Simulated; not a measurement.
# MnO (R-3m): local probes and further properties, part 3 of 3

Aim: for MnO (R-3m) in the cell below, make these runs: field gradients and densities at the nuclei; the cell as listed in the source, atoms relaxed; band edges over the zone; levels beside the band edges.

DFT PBE+U (U_eff = 3.9 eV on Mn 3d), scalar-relativistic, plane waves, PAW.

## 4. Band edges over the zone

Input file input.yaml:

```yaml
crystal:
  lattice:
    - [0.0, 2.2695995986, 2.2695995986]
    - [2.2695995986, 0.0, 2.2695995987]
    - [4.4801736956, 2.2105740969, -2.2105740969]
  atoms:
    - { symbol: Mn, position: [0.0, 0.0, 0.0], spin: 4.7 }
    - { symbol: O, position: [0.75, 0.5, 0.25] }
    - { symbol: Mn, position: [0.5, 0.0, 0.5], spin: -4.7 }
    - { symbol: O, position: [1.25, 0.5, 0.75] }
basis:
  ecutwfc: 420
  ecutrho_ratio: 4
kpoints:
  mp_grid: { grid: [12, 12, 12] }
  band_path: { path: [VBM, CBM], npoints: 2 }
hamiltonian:
  xc: pbe
  hubbard: { sites: [{ species: Mn, l: d, u_eff: 3.9 }] }
scf:
  occupations: { method: gaussian, width: 0.05 }
  lower_state_search: "off"
output:
  forces: true
  stress: true
  eigenvalues: true
  populations: true
  hubbard: { sites: [{ species: Mn, l: d }] }
magnetization:
  spin_polarized: true
checkpoint:
  read: start.run
  write: ck
  compress: false
  write_wavefunctions: false
  write_every: 100000
```

The run starts from a saved state of the same cell, the folder start.run.

Command:

```
$ dft run input.yaml --threads 2 --pin off --max-ram 5120MiB --backend cpu --events-out ev --progress --plain --runs-dir out
```

Output:

```text
Warning: RAYON_NUM_THREADS=2 ignored (pool sized by the plan → 2); use --threads N
Mn: projections on atomic orbitals take those of the free atom [Ne] 3s2 3p6 3d5 4s2, of charge +0.00 (hamiltonian.pseudopotentials.projection_atoms); the dataset's partial waves leave at most 9.0e-7 of an orbital's norm unspanned inside its sphere
O: projections on atomic orbitals take those of the free atom [He] 2s2 2p4, of charge +0.00 (hamiltonian.pseudopotentials.projection_atoms); the dataset's partial waves leave at most 1.9e-8 of an orbital's norm unspanned inside its sphere
Engine: dft, x86_64-unknown-linux-gnu
Pseudopotentials: kind: paw
Pseudopotential: Mn, paw, valence charge 15, recommended cutoff 420 eV (normal), Mn.paw
Pseudopotential: O, paw, valence charge 6, recommended cutoff 420 eV (normal), O.paw
Functional definition: PBE
  parameter kappa = 0.804
  parameter beta = 0.06672455060314922
  exchange = pbe_x(kappa = kappa, mu = beta*pi^2/3)
  correlation = pbe_c(beta = beta)
Crystal: 4 atoms, lattice volume = 45.851 Å³
Basis set: ecut = 420 eV, 911 PW (Γ), exchange–correlation on 48×48×80 points (8 copies of the dense FFT grid, shifted against one another)
Bands: 31, of which v1, the nominal top of the filled ones, is band 21 counted from 1 (20 counted from 0)
Symmetry: 12 space group operations
Space group: R-3m (ITA 166), of the structure as read, at distance tolerance 3.6e-5 Å
Magnetic group: BNS 166.102 (UNI 1332), of the structure as read, at distance tolerance 3.6e-5 Å
k-points: 189 of 1728
Non-local potential: Mn, projectors of the file, l = 0: 3, l = 1: 2, l = 2: 3, l = 3: 1
Non-local potential: O, projectors of the file, l = 0: 2, l = 1: 2, l = 2: 1
PAW form: soft (Blöchl's): semilocal exchange-correlation on the pseudo side does not see the compensation charge
PAW one-centre angular grid: Mn, 590 points (default); XC on 64 Gauss nodes
PAW one-centre angular grid: O, 110 points (default); XC on 64 Gauss nodes
Initial density: read from a saved state, or passed on in memory by an earlier SCF of this step, an earlier step, the calling program or the single point that the run made first
Starting moments: Σ|m| = 9.4 μB on 2 of 4 sites; this step starts from the density that it was given
Initial wavefunctions: pseudopotential atomic-orbital guess
Functional: x = pbe(κ = 0.804, μ = 0.2195149727645171), c = pbe(β = 0.06672455060314922)
the translation (0.5, 0, 0.5) carries every atom to within crystal.symmetry.tolerance of an atom of its element with the starting moment reversed, but both spin channels are solved: the run starts from a saved state that isn't shown to keep it, or this solve from the single point that its walk made first
iter 1 solved again at ethr=2.15e-9 eV; its pass at ethr=3.10e-3 eV (dr2=9.02e-7 eV) is discarded
SCF iter   1: F=—  HF=-8931.263630 eV  |F-HF|=—  |Δ(HF+E_count)|=         —  Δρ=3.95e-8 (↑3.95e-8 ↓3.91e-8)  dr2=2.17e-12  dr2_m=2.10e-14  M=0.000 μB ∫|m|=9.498 μB  β_m=0.30  ethr=2.15e-9  ⟨swp⟩=3.4  Hψ=75379  notcnv=0
eigensolver tolerance schedule: the retry pair's looser diagonalisation over-reported the residual by 415580.46 of it (diagonalisation noise at 0.40 of the residual, at the tolerance the schedule requests for it); recorded, not acted on — ethr = c·dr2/N_el stays at c = 1.0e-1
preconditioner: auto → none  [insulator: Δε(μ)=1.595 eV  Ē_g=12.458 eV  σ=0.050 eV  W_gap=1.00  n_scr=16 (ndim 8)  ℏωp=28.0 eV  f_vac=0.000  D(μ)=0.00/eV (n_scr^D=0)  ε∞_Penn≈6.0]
SCF iter   2: F=-8931.263630 eV  HF=-8931.263630 eV  |F-HF|=0.00e0  |Δ(HF+E_count)|=  2.75e-10  Δρ=4.03e-8 (↑4.00e-8 ↓4.03e-8)  dr2=2.43e-12  dr2_m=9.62e-15  M=0.000 μB ∫|m|=9.498 μB  ethr=1.00e-12  ⟨swp⟩=4.4  Hψ=30610  notcnv=0
SCF 1 converged in 2 iterations: F = -8931.263630 eV  dr2 = 2.43e-12
NSCF: frozen V_eff on 32 k-points
the translation (0.5, 0, 0.5) carries every atom to within crystal.symmetry.tolerance of an atom of its element with the starting moment reversed, but both spin channels are solved: the SCF whose density it solves on was not solved under it
NSCF: frozen V_eff on 32 k-points
the translation (0.5, 0, 0.5) carries every atom to within crystal.symmetry.tolerance of an atom of its element with the starting moment reversed, but both spin channels are solved: the SCF whose density it solves on was not solved under it
NSCF: frozen V_eff on 6 k-points
the translation (0.5, 0, 0.5) carries every atom to within crystal.symmetry.tolerance of an atom of its element with the starting moment reversed, but both spin channels are solved: the SCF whose density it solves on was not solved under it
NSCF: frozen V_eff on 6 k-points
the translation (0.5, 0, 0.5) carries every atom to within crystal.symmetry.tolerance of an atom of its element with the starting moment reversed, but both spin channels are solved: the SCF whose density it solves on was not solved under it
NSCF: frozen V_eff on 6 k-points
the translation (0.5, 0, 0.5) carries every atom to within crystal.symmetry.tolerance of an atom of its element with the starting moment reversed, but both spin channels are solved: the SCF whose density it solves on was not solved under it
NSCF: frozen V_eff on 6 k-points
the translation (0.5, 0, 0.5) carries every atom to within crystal.symmetry.tolerance of an atom of its element with the starting moment reversed, but both spin channels are solved: the SCF whose density it solves on was not solved under it
NSCF: frozen V_eff on 6 k-points
the translation (0.5, 0, 0.5) carries every atom to within crystal.symmetry.tolerance of an atom of its element with the starting moment reversed, but both spin channels are solved: the SCF whose density it solves on was not solved under it
NSCF: frozen V_eff on 3 k-points
the translation (0.5, 0, 0.5) carries every atom to within crystal.symmetry.tolerance of an atom of its element with the starting moment reversed, but both spin channels are solved: the SCF whose density it solves on was not solved under it
NSCF: frozen V_eff on 3 k-points
the translation (0.5, 0, 0.5) carries every atom to within crystal.symmetry.tolerance of an atom of its element with the starting moment reversed, but both spin channels are solved: the SCF whose density it solves on was not solved under it
SCF converged after 2 iterations
Magnetization: 0.0000 μB (21.0000 up, 21.0000 down)
Absolute magnetization: 9.4987 μB (∫|ρ↑−ρ↓|, with the PAW one-centre terms)
Spin contamination: 4.9400 ħ² per cell (⟨S²⟩ above its minimum at these occupations)
Per-site moments (μB) at R_I (Å): [(4.272516028823894, 0.9301626639161666), (-2.302578179187947e-10, 0.9301626639161664), (-4.272516028190029, 0.9301626639161664), (-2.302574314062293e-10, 0.9301626639161664)]
Free energy (F): -8931.263630 eV
Harris-Foulkes:  -8931.263630 eV  (|F-HF|=0.00e0)
Internal energy: -8931.263630 eV  (E = F + TS)
E sigma→0 (E₀):  -8931.263630 eV
Fermi energy:    11.841506 eV
--- Per-component energies (eV) ---
  E_band       = -542.370836
  E_kinetic    = 944.653109
  E_local      = -4558.317781  (includes V_loc(G=0)·N_el)
  E_nonlocal   = 606.170246
  E_hartree    = 1823.222726
  E_xc         = -368.355871
  E_vxc        = -470.432002  (∫ρ·V_xc dr)
  E_hubbard    = 1.090283  (on-site DFT+U / exact-exchange correction)
  E_vhub       = -18.319611  (the Hubbard potential's part of the band-sum identity)
  E_paw        = -2932.223440  (= ΣΔE_a)
  E_vpaw       = -692.575056  (= ΣTr[D̂ρ^β])
  E_aug_tail   = 0.004814  (compensation charges beyond the density's cutoff)
  E_ewald      = -4447.507716
  E_smearing   = -0.000000  (= −TS)
  E_closure    = 0.000000  (closes the sum)
  Σ components = -8931.263630   (vs F -8931.263630, Δ=0.00e0)
--- Forces (eV/Å), atoms counted from 1 ---
  atom   1  Mn    -0.00000000    -0.00000000     0.00000000
  atom   2  O     -0.00000001    -0.00000001     0.00000001
  atom   3  Mn     0.00000000     0.00000000     0.00000000
  atom   4  O      0.00000001     0.00000001    -0.00000001
  max |Σ_I F_I| component: 1.65e-24 eV/Å
--- Stress (GPa, compression-positive) ---
        0.001395       0.021186      -0.021186
        0.021186       0.001395      -0.021186
       -0.021186      -0.021186       0.001395
  P = ⅓ Tr σ = 0.0014 GPa (0.014 kbar)
--- Band table (eV; the first three rows and the last of 378) ---
  k-point 0 ↑: bands = ["-69.2605", "-64.2431", "-38.0358", "-37.9953", "-37.9953", "-33.1137", "-33.0719", "-33.0719", "-6.8051", "-5.8588", "4.9366", "6.3472", "6.3472", "7.7253", "7.7253", "8.4519", "9.5138", "9.5138", "9.6295", "10.4490", "10.4490", "12.6385", "15.7994", "15.8373", "15.8373", "16.4618", "16.7121", "16.7121", "21.1883", "24.5477", "24.5477"]
  k-point 1 ↑: bands = ["-69.2605", "-64.2430", "-38.0358", "-37.9953", "-37.9953", "-33.1137", "-33.0719", "-33.0719", "-6.7907", "-5.8769", "4.9807", "6.3547", "6.3547", "7.7263", "7.7263", "8.4255", "9.4524", "9.4524", "9.5169", "10.5088", "10.5088", "12.7800", "15.7520", "15.8336", "15.8336", "16.4787", "16.7001", "16.7001", "21.2306", "24.6185", "24.6185"]
  k-point 2 ↑: bands = ["-69.2605", "-64.2429", "-38.0358", "-37.9953", "-37.9953", "-33.1138", "-33.0719", "-33.0719", "-6.7482", "-5.9297", "5.1093", "6.3756", "6.3756", "7.7293", "7.7293", "8.3320", "9.2583", "9.3097", "9.3097", "10.6458", "10.6458", "13.1426", "15.6383", "15.8234", "15.8234", "16.4906", "16.6672", "16.6672", "21.3702", "24.8258", "24.8258"]
  k-point 188 ↓: bands = ["-69.2568", "-64.2390", "-38.0295", "-38.0210", "-38.0209", "-33.1056", "-33.1042", "-33.1041", "-5.8792", "-5.8791", "5.7555", "6.0833", "6.1706", "6.7323", "6.9228", "7.5813", "8.3360", "8.8872", "9.0452", "10.3364", "10.5730", "15.9791", "16.0364", "16.0841", "16.6243", "16.7838", "19.6392", "19.8966", "20.1233", "21.1195", "21.6666"]
Occupation matrices written to <dir>
--- Löwdin populations: 4 sites ---
  site symbol       q [e]    m [muB]
     0     Mn     13.7556     4.7107
     1      O      7.1174     0.0000
     2     Mn     13.7556    -4.7107
     3      O      7.1174     0.0000
  spilling = 0.006048 (of n_electrons = 42.000000)
--- Occupation matrices: 2 shells (run DFT+U table (all-electron-ortho-atomic); ε = 3.60e-5) ---
  Mn0 d_3D: site group D3d (-3m)
  Mn0 d_3D up     Tr n = 4.9783  λ = 0.994 0.994 0.997 0.997 0.997  [2× z2 0.50 (Eg 0.99) Eg(1.00) | xz 0.33 (T2g 1.00) A1g(1.00) | 2× xz 0.33 (T2g 0.99) Eg(1.00)]
  Mn0 d_3D dn     Tr n = 0.2782  λ = 0.030 0.031 0.031 0.093 0.093  [xz 0.33 (T2g 1.00) A1g(1.00) | 2× xz 0.33 (T2g 1.00) Eg(1.00) | 2× z2 0.50 (Eg 1.00) Eg(1.00)]
  Mn2 d_3D: site group D3d (-3m)
  Mn2 d_3D up     Tr n = 0.2782  λ = 0.030 0.031 0.031 0.093 0.093  [xz 0.33 (T2g 1.00) A1g(1.00) | 2× xz 0.33 (T2g 1.00) Eg(1.00) | 2× z2 0.50 (Eg 1.00) Eg(1.00)]
  Mn2 d_3D dn     Tr n = 4.9783  λ = 0.994 0.994 0.997 0.997 0.997  [2× z2 0.50 (Eg 0.99) Eg(1.00) | xz 0.33 (T2g 1.00) A1g(1.00) | 2× xz 0.33 (T2g 0.99) Eg(1.00)]
  Tr n, λ and their labels are of the run-group-symmetrised matrices; stabiliser: 24 of 48 elements of G0×{1,Θ} (closed), max defect 9.0e-10 at τ = 7.6e-6
```

Run time: 19 s. Hardware: 2 threads of AMD EPYC 7R43 (Zen 3), shared host; peak memory 0.88 GiB.

Read off: volume 11.463 Å³/atom, pressure 0.00 GPa, gap on the mesh 1.60 eV, moments in the atoms' spheres Mn 4.27, -4.27 μB.

## 5. Levels beside the edges

Edit input.yaml of step 4 so:

```diff
@@ -15,3 +15,2 @@
   mp_grid: { grid: [12, 12, 12] }
-  band_path: { path: [VBM, CBM], npoints: 2 }
 hamiltonian:
@@ -28,2 +27,35 @@
   hubbard: { sites: [{ species: Mn, l: d }] }
+  eigenstates:
+    kpoints:
+      - [0.0, 0.0, 0.5]
+      - [0.0, 0.00722436, 0.514260836]
+      - [0.0, -0.00722436, 0.485739164]
+      - [0.00722436, 0.0, 0.507036476]
+      - [-0.00722436, 0.0, 0.492963524]
+      - [0.00722436, 0.00722436, 0.492963524]
+      - [-0.00722436, -0.00722436, 0.507036476]
+      - [0.005108394, 0.005108394, 0.515059474]
+      - [-0.005108394, -0.005108394, 0.484940526]
+      - [0.005108394, 0.010216788, 0.505108394]
+      - [-0.005108394, -0.010216788, 0.494891606]
+      - [0.010216788, 0.005108394, 0.5]
+      - [-0.010216788, -0.005108394, 0.5]
+      - [0.008341972, 0.008341972, 0.508233497]
+      - [-0.008341972, -0.008341972, 0.491766503]
+      - [0.0, 0.0, 0.0]
+      - [0.0, 0.00722436, 0.014260836]
+      - [0.0, -0.00722436, -0.014260836]
+      - [0.00722436, 0.0, 0.007036476]
+      - [-0.00722436, 0.0, -0.007036476]
+      - [0.00722436, 0.00722436, -0.007036476]
+      - [-0.00722436, -0.00722436, 0.007036476]
+      - [0.005108394, 0.005108394, 0.015059474]
+      - [-0.005108394, -0.005108394, -0.015059474]
+      - [0.005108394, 0.010216788, 0.005108394]
+      - [-0.005108394, -0.010216788, -0.005108394]
+      - [0.010216788, 0.005108394, 0.0]
+      - [-0.010216788, -0.005108394, 0.0]
+      - [0.008341972, 0.008341972, 0.008233497]
+      - [-0.008341972, -0.008341972, -0.008233497]
+    e_range: [-3.095104, 3.095104]
 magnetization:
```

start.run is the folder with the converged state of an earlier run on this cell.

Command:

```
$ dft run input.yaml --threads 2 --pin off --max-ram 5120MiB --backend cpu --events-out ev --progress --plain --runs-dir out
```

Output:

```text
Warning: RAYON_NUM_THREADS=2 ignored (pool sized by the plan → 2); use --threads N
Mn: projections on atomic orbitals take those of the free atom [Ne] 3s2 3p6 3d5 4s2, of charge +0.00 (hamiltonian.pseudopotentials.projection_atoms); the dataset's partial waves leave at most 9.0e-7 of an orbital's norm unspanned inside its sphere
O: projections on atomic orbitals take those of the free atom [He] 2s2 2p4, of charge +0.00 (hamiltonian.pseudopotentials.projection_atoms); the dataset's partial waves leave at most 1.9e-8 of an orbital's norm unspanned inside its sphere
[... 9 set-up lines as earlier in the session ...]
Crystal: 4 atoms, lattice volume = 45.851 Å³
Basis set: ecut = 420 eV, 911 PW (Γ), exchange–correlation on 48×48×80 points (8 copies of the dense FFT grid, shifted against one another)
Bands: 31, of which v1, the nominal top of the filled ones, is band 21 counted from 1 (20 counted from 0)
[... 2 set-up lines as earlier in the session ...]
Magnetic group: BNS 166.102 (UNI 1332), of the structure as read, at distance tolerance 3.6e-5 Å
k-points: 189 of 1728
[... 6 set-up lines as earlier in the session ...]
Starting moments: Σ|m| = 9.4 μB on 2 of 4 sites; this step starts from the density that it was given
[... 2 set-up lines as earlier in the session ...]
the translation (0.5, 0, 0.5) carries every atom to within crystal.symmetry.tolerance of an atom of its element with the starting moment reversed, but both spin channels are solved: the run starts from a saved state that isn't shown to keep it, or this solve from the single point that its walk made first
iter 1 solved again at ethr=2.15e-9 eV; its pass at ethr=3.10e-3 eV (dr2=9.02e-7 eV) is discarded
SCF iter   1: F=—  HF=-8931.263630 eV  |F-HF|=—  |Δ(HF+E_count)|=         —  Δρ=3.95e-8 (↑3.95e-8 ↓3.91e-8)  dr2=2.17e-12  dr2_m=2.10e-14  M=0.000 μB ∫|m|=9.498 μB  β_m=0.30  ethr=2.15e-9  ⟨swp⟩=3.4  Hψ=75379  notcnv=0
eigensolver tolerance schedule: the retry pair's looser diagonalisation over-reported the residual by 415580.46 of it (diagonalisation noise at 0.40 of the residual, at the tolerance the schedule requests for it); recorded, not acted on — ethr = c·dr2/N_el stays at c = 1.0e-1
preconditioner: auto → none  [insulator: Δε(μ)=1.595 eV  Ē_g=12.458 eV  σ=0.050 eV  W_gap=1.00  n_scr=16 (ndim 8)  ℏωp=28.0 eV  f_vac=0.000  D(μ)=0.00/eV (n_scr^D=0)  ε∞_Penn≈6.0]
SCF iter   2: F=-8931.263630 eV  HF=-8931.263630 eV  |F-HF|=0.00e0  |Δ(HF+E_count)|=  2.75e-10  Δρ=4.03e-8 (↑4.00e-8 ↓4.03e-8)  dr2=2.43e-12  dr2_m=9.62e-15  M=0.000 μB ∫|m|=9.498 μB  ethr=1.00e-12  ⟨swp⟩=4.4  Hψ=30610  notcnv=0
SCF 1 converged in 2 iterations: F = -8931.263630 eV  dr2 = 2.43e-12
NSCF: frozen V_eff on 30 k-points
SCF converged after 2 iterations
Magnetization: 0.0000 μB (21.0000 up, 21.0000 down)
Absolute magnetization: 9.4987 μB (∫|ρ↑−ρ↓|, with the PAW one-centre terms)
Spin contamination: 4.9400 ħ² per cell (⟨S²⟩ above its minimum at these occupations)
Per-site moments (μB) at R_I (Å): [(4.272516028823894, 0.9301626639161666), (-2.302578179187947e-10, 0.9301626639161664), (-4.272516028190029, 0.9301626639161664), (-2.302574314062293e-10, 0.9301626639161664)]
Free energy (F): -8931.263630 eV
Harris-Foulkes:  -8931.263630 eV  (|F-HF|=0.00e0)
Internal energy: -8931.263630 eV  (E = F + TS)
E sigma→0 (E₀):  -8931.263630 eV
Fermi energy:    11.841506 eV
--- Per-component energies (eV) ---
  E_band       = -542.370836
  E_kinetic    = 944.653109
  E_local      = -4558.317781  (includes V_loc(G=0)·N_el)
  E_nonlocal   = 606.170246
  E_hartree    = 1823.222726
  E_xc         = -368.355871
  E_vxc        = -470.432002  (∫ρ·V_xc dr)
  E_hubbard    = 1.090283  (on-site DFT+U / exact-exchange correction)
  E_vhub       = -18.319611  (the Hubbard potential's part of the band-sum identity)
  E_paw        = -2932.223440  (= ΣΔE_a)
  E_vpaw       = -692.575056  (= ΣTr[D̂ρ^β])
  E_aug_tail   = 0.004814  (compensation charges beyond the density's cutoff)
  E_ewald      = -4447.507716
  E_smearing   = -0.000000  (= −TS)
  E_closure    = 0.000000  (closes the sum)
  Σ components = -8931.263630   (vs F -8931.263630, Δ=0.00e0)
--- Forces (eV/Å), atoms counted from 1 ---
  atom   1  Mn    -0.00000000    -0.00000000     0.00000000
  atom   2  O     -0.00000001    -0.00000001     0.00000001
  atom   3  Mn     0.00000000     0.00000000     0.00000000
  atom   4  O      0.00000001     0.00000001    -0.00000001
  max |Σ_I F_I| component: 1.65e-24 eV/Å
--- Stress (GPa, compression-positive) ---
        0.001395       0.021186      -0.021186
        0.021186       0.001395      -0.021186
       -0.021186      -0.021186       0.001395
  P = ⅓ Tr σ = 0.0014 GPa (0.014 kbar)
--- Band table (eV; the first three rows and the last of 378) ---
  k-point 0 ↑: bands = ["-69.2605", "-64.2431", "-38.0358", "-37.9953", "-37.9953", "-33.1137", "-33.0719", "-33.0719", "-6.8051", "-5.8588", "4.9366", "6.3472", "6.3472", "7.7253", "7.7253", "8.4519", "9.5138", "9.5138", "9.6295", "10.4490", "10.4490", "12.6385", "15.7994", "15.8373", "15.8373", "16.4618", "16.7121", "16.7121", "21.1883", "24.5477", "24.5477"]
  k-point 1 ↑: bands = ["-69.2605", "-64.2430", "-38.0358", "-37.9953", "-37.9953", "-33.1137", "-33.0719", "-33.0719", "-6.7907", "-5.8769", "4.9807", "6.3547", "6.3547", "7.7263", "7.7263", "8.4255", "9.4524", "9.4524", "9.5169", "10.5088", "10.5088", "12.7800", "15.7520", "15.8336", "15.8336", "16.4787", "16.7001", "16.7001", "21.2306", "24.6185", "24.6185"]
  k-point 2 ↑: bands = ["-69.2605", "-64.2429", "-38.0358", "-37.9953", "-37.9953", "-33.1138", "-33.0719", "-33.0719", "-6.7482", "-5.9297", "5.1093", "6.3756", "6.3756", "7.7293", "7.7293", "8.3320", "9.2583", "9.3097", "9.3097", "10.6458", "10.6458", "13.1426", "15.6383", "15.8234", "15.8234", "16.4906", "16.6672", "16.6672", "21.3702", "24.8258", "24.8258"]
  k-point 188 ↓: bands = ["-69.2568", "-64.2390", "-38.0295", "-38.0210", "-38.0209", "-33.1056", "-33.1042", "-33.1041", "-5.8792", "-5.8791", "5.7555", "6.0833", "6.1706", "6.7323", "6.9228", "7.5813", "8.3360", "8.8872", "9.0452", "10.3364", "10.5730", "15.9791", "16.0364", "16.0841", "16.6243", "16.7838", "19.6392", "19.8966", "20.1233", "21.1195", "21.6666"]
Occupation matrices written to <dir>
--- Löwdin populations: 4 sites ---
  site symbol       q [e]    m [muB]
     0     Mn     13.7556     4.7107
     1      O      7.1174     0.0000
     2     Mn     13.7556    -4.7107
     3      O      7.1174     0.0000
  spilling = 0.006048 (of n_electrons = 42.000000)
--- Occupation matrices: 2 shells (run DFT+U table (all-electron-ortho-atomic); ε = 3.60e-5) ---
  Mn0 d_3D: site group D3d (-3m)
  Mn0 d_3D up     Tr n = 4.9783  λ = 0.994 0.994 0.997 0.997 0.997  [2× z2 0.50 (Eg 0.99) Eg(1.00) | xz 0.33 (T2g 1.00) A1g(1.00) | 2× xz 0.33 (T2g 0.99) Eg(1.00)]
  Mn0 d_3D dn     Tr n = 0.2782  λ = 0.030 0.031 0.031 0.093 0.093  [xz 0.33 (T2g 1.00) A1g(1.00) | 2× xz 0.33 (T2g 1.00) Eg(1.00) | 2× z2 0.50 (Eg 1.00) Eg(1.00)]
  Mn2 d_3D: site group D3d (-3m)
  Mn2 d_3D up     Tr n = 0.2782  λ = 0.030 0.031 0.031 0.093 0.093  [xz 0.33 (T2g 1.00) A1g(1.00) | 2× xz 0.33 (T2g 1.00) Eg(1.00) | 2× z2 0.50 (Eg 1.00) Eg(1.00)]
  Mn2 d_3D dn     Tr n = 4.9783  λ = 0.994 0.994 0.997 0.997 0.997  [2× z2 0.50 (Eg 0.99) Eg(1.00) | xz 0.33 (T2g 1.00) A1g(1.00) | 2× xz 0.33 (T2g 0.99) Eg(1.00)]
  Tr n, λ and their labels are of the run-group-symmetrised matrices; stabiliser: 24 of 48 elements of G0×{1,Θ} (closed), max defect 9.0e-10 at τ = 7.6e-6
```

It took 21 s on 2 threads of AMD EPYC 7R43 (Zen 3), shared host; peak memory 0.87 GiB.

This gives: volume 11.463 Å³/atom, pressure 0.00 GPa, mesh gap 1.60 eV, moments in the atoms' spheres Mn 4.27, -4.27 μB.

## 6. Outcome

This closing draws on all 3 parts.

| quantity | value |
| --- | --- |
| largest field gradient | -0.36 × 10²¹ V/m² at O2 |
| largest field gradient (listed cell) | 0.07 × 10²¹ V/m² at O2 |
| pressure at the listed cell | 6.7 GPa |
| electron masses along seven directions | 0.27 to 0.27 mₑ |
| hole masses along seven directions | 0.39 to 3.63 mₑ |

**Reading.** At the listed cell this level shows 6.7 GPa: it wants a larger volume, 11.46 against 10.99 Å³/atom. With a Hubbard U or exact exchange the result depends on the state in which the open shell ends, and a lower one can't be excluded.
